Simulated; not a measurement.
# Cl₂F₂Ga₂H₂: trial inputs and their diagnosis

3 inputs were typed for Cl₂F₂Ga₂H₂. Each is run as it stands; the log then has to tell whether the result can be used.

Method: the settings change from run to run; program: unnamed code, Gaussian basis.

### Step 1. The geometry

The geometry comes from an earlier relaxation with PBE0-D4 in a triple-zeta def2 set; it is a stationary point, not always the lowest conformer.

SMILES `[F][Ga@H-]1[Cl+][Ga@@H-]([F])[Cl+]1`, 8 atoms, charge 0, spin multiplicity 1.

Atoms are counted from 1 here; the program's logs count them from 0.

Bond lengths: F1–Ga2 1.744 Å, Ga2–Cl3 2.332 Å, Ga2–Cl6 2.332 Å, Ga2–H7 1.540 Å, Cl3–Ga4 2.332 Å, Ga4–F5 1.744 Å, Ga4–Cl6 2.332 Å, Ga4–H8 1.540 Å. Angles: F1–Ga2–Cl3 104.7°, F1–Ga2–Cl6 104.7°, F1–Ga2–H7 126.0°, Cl3–Ga2–Cl6 90.7°, Cl3–Ga2–H7 112.4°, Cl6–Ga2–H7 112.4°, Ga2–Cl3–Ga4 89.3°, Cl3–Ga4–F5 104.7°, Cl3–Ga4–Cl6 90.7°, Cl3–Ga4–H8 112.4°, F5–Ga4–Cl6 104.7°, F5–Ga4–H8 126.0°, Cl6–Ga4–H8 112.4°, Ga2–Cl6–Ga4 89.3°.

### Step 2. Attempt 1

File in.yaml:

```yaml
crystal:
  periodic: [false, false, false]
  atoms:
    - {symbol: F, position_ang: [2.735532, -0.003146, 0.171241]}
    - {symbol: Ga, position_ang: [1.253857, 0.552130, 0.903589]}
    - {symbol: Cl, position_ang: [-0.112752, -1.335340, 0.980411]}
    - {symbol: Ga, position_ang: [-1.353610, -0.476029, -0.796634]}
    - {symbol: F, position_ang: [-0.865425, -1.423042, -2.176804]}
    - {symbol: Cl, position_ang: [0.005997, 1.416763, -0.865935]}
    - {symbol: H, position_ang: [1.138689, 1.411317, 2.176946]}
    - {symbol: H, position_ang: [-2.802299, -0.142653, -0.392823]}
basis:
  gaussian: {orbitals: def2-mTZVP}
hamiltonian: {xc: {name: wB97M-V}, dispersion: rvv10}
output: {forces: true}
```

On the command line:

```console
$ dft run in.yaml --threads 4 --pin off --events-out ev --progress --plain --max-ram 10444MiB
```

The log of the run:

```text
Error: invalid value for `hamiltonian.dispersion`: this functional's text states its nonlocal part
```

Run time: 0.05 s. Hardware: 4 threads of Arm Neoverse V1, shared host.

Diagnosis: The program refused the input. The dispersion term doesn't go with the functional. To mend it, leave the dispersion key out, since this functional holds its own nonlocal correlation.

### Step 3. Attempt 2

File in.yaml:

```yaml
crystal:
  periodic: [false, false, false]
  atoms:
    - {symbol: F, position_ang: [1.914873, -0.001888, 0.119868]}
    - {symbol: Ga, position_ang: [0.752314, 0.386491, 0.542153]}
    - {symbol: Cl, position_ang: [-0.067651, -0.801204, 0.588246]}
    - {symbol: Ga, position_ang: [-0.812166, -0.285618, -0.477981]}
    - {symbol: F, position_ang: [-0.605797, -0.853825, -1.523763]}
    - {symbol: Cl, position_ang: [0.003598, 0.991734, -0.519561]}
    - {symbol: H, position_ang: [0.797082, 0.846790, 1.306167]}
    - {symbol: H, position_ang: [-1.681379, -0.099857, -0.274976]}
basis:
  gaussian: {orbitals: def2-mTZVP}
hamiltonian: {xc: {name: HF}}
correlation: {method: ccsd, electrons: outside_noble_gas, diis_vectors: 1}
```

Launched as before.

The log of the run (excerpt; [...] marks lines left out):

```text
Functional definition: HF
  name "HF"
  cite "Fock, Z. Phys. 61, 126 (1930) doi:10.1007/BF01340294"
  parent pbe
[...]
1401 factors; integrals over basis functions are off by at most 3.8e-4 eV
[...]
mean field -135011.31507006 eV, -4961.5743148685 hartree, gradient 1.8e-6 eV, S^2 0.000000; 0 other end points of the search recorded, 0 dependent functions left out
40 core orbitals not correlated, not the lowest: weight in the atoms' cores, before any rotation towards them, 0.470 or more for the frozen orbitals, at most 0.450 for the correlated occupied ones
reference -135011.31507006 eV, -4961.5743148685 hartree; 18, 18 occupied and 102, 102 virtual orbitals, 1401 factors
second order -21.96926440 eV of doubles, -0.00000000 eV of singles
cycle   1  -22.12165379 eV  change   -1.5e-1 eV  update   9.2e-2
[...]
cycle  10  -22.58673067 eV  change   -1.7e-6 eV  update   2.7e-5
Total energy: -135033.90180073 eV, -4962.4043619109 hartree
```

Run time: 11 s. Hardware: 4 threads of Arm Neoverse V1, shared host; peak memory 0.87 GiB.

**Diagnosis.** It ended without an error, which proves nothing about the input. The geometry is squeezed well below its size. The shortest distance is 0.89 Å (Ga2–H7), against 1.54 Å in the relaxed molecule. Its energy is no property of the relaxed molecule. Cure: use the relaxed coordinates.

### Step 4. Attempt 3

File in.yaml:

```yaml
crystal:
  periodic: [false, false, false]
  atoms:
    - {symbol: F, position_ang: [6.018171, -0.006921, 0.376729]}
    - {symbol: Ga, position_ang: [2.758486, 1.214686, 1.987896]}
    - {symbol: Cl, position_ang: [-0.248055, -2.937749, 2.156904]}
    - {symbol: Ga, position_ang: [-2.977942, -1.047264, -1.752595]}
    - {symbol: F, position_ang: [-1.903934, -3.130692, -4.788969]}
    - {symbol: Cl, position_ang: [0.013194, 3.116880, -1.905057]}
    - {symbol: H, position_ang: [2.505116, 3.104897, 4.789281]}
    - {symbol: H, position_ang: [-6.165057, -0.313837, -0.864210]}
basis:
  gaussian: {orbitals: aug-cc-pVDZ}
total_charge: 1
magnetization: {spin_polarized: true, initial_magnetization: 1}
hamiltonian: {xc: {name: PBE0}, dispersion: d3bj}
```

Launched as before.

The log of the run:

```text
Functional definition: PBE0
  name "PBE0"
  cite "Adamo & Barone, J. Chem. Phys. 110, 6158 (1999) doi:10.1063/1.478522"
  cite "Perdew, Burke & Ernzerhof, Phys. Rev. Lett. 77, 3865 (1996) doi:10.1103/PhysRevLett.77.3865"
  parent pbe
  parameter a = 0.25
  parameter kappa = 0.804
  parameter beta = 0.06672455060314922
  exchange = (1 - a)*pbe_x(kappa = kappa, mu = beta*pi^2/3) + a*exact_x
  correlation = pbe_c(beta = beta)
1936 factors; integrals over basis functions are off by at most 5.1e-4 eV
mean field evaluation 1: about -135169.8381 eV, gradient 7.3e1 eV
mean field evaluation 2: about -133985.3219 eV, gradient 2.1e2 eV
mean field evaluation 4: about -134520.7936 eV, gradient 1.6e2 eV
mean field evaluation 8: about -135180.8971 eV, gradient 4.5e1 eV
mean field evaluation 16: about -135216.7396 eV, gradient 2.0e1 eV
mean field evaluation 32: about -135219.1015 eV, gradient 1.5e-1 eV
Error: SIGTERM received: run cancelled behind 58 evaluations of the mean field
```

It took 91 s on 4 threads of Arm Neoverse V1, shared host.

Diagnosis: The run hit its time limit. The geometry is stretched to more than twice its size. The shortest distance is 3.39 Å (Ga4–H8), against 1.54 Å in the relaxed molecule. It also asks for charge 1 and multiplicity 2, another species or state than the molecule above. Cure: use the relaxed coordinates, and set charge and spin to those of the species named.

### Step 5. Summary

```csv
attempt,level,ended,cause,time
1,wB97M-V/def2-mTZVP,refused,the dispersion term doesn't go with the functional,0.05 s
2,CCSD/def2-mTZVP,converged,the geometry is squeezed well below its size,11 s
3,PBE0/aug-cc-pVDZ,timeout,the geometry is stretched to more than twice its size,91 s
```

In words: 1 refused, 1 converged, 1 timeout. A refusal costs next to no computing time. The dangerous case is the input that converges on a wrong geometry, charge, spin, basis or grid: often only a look at the input shows it.
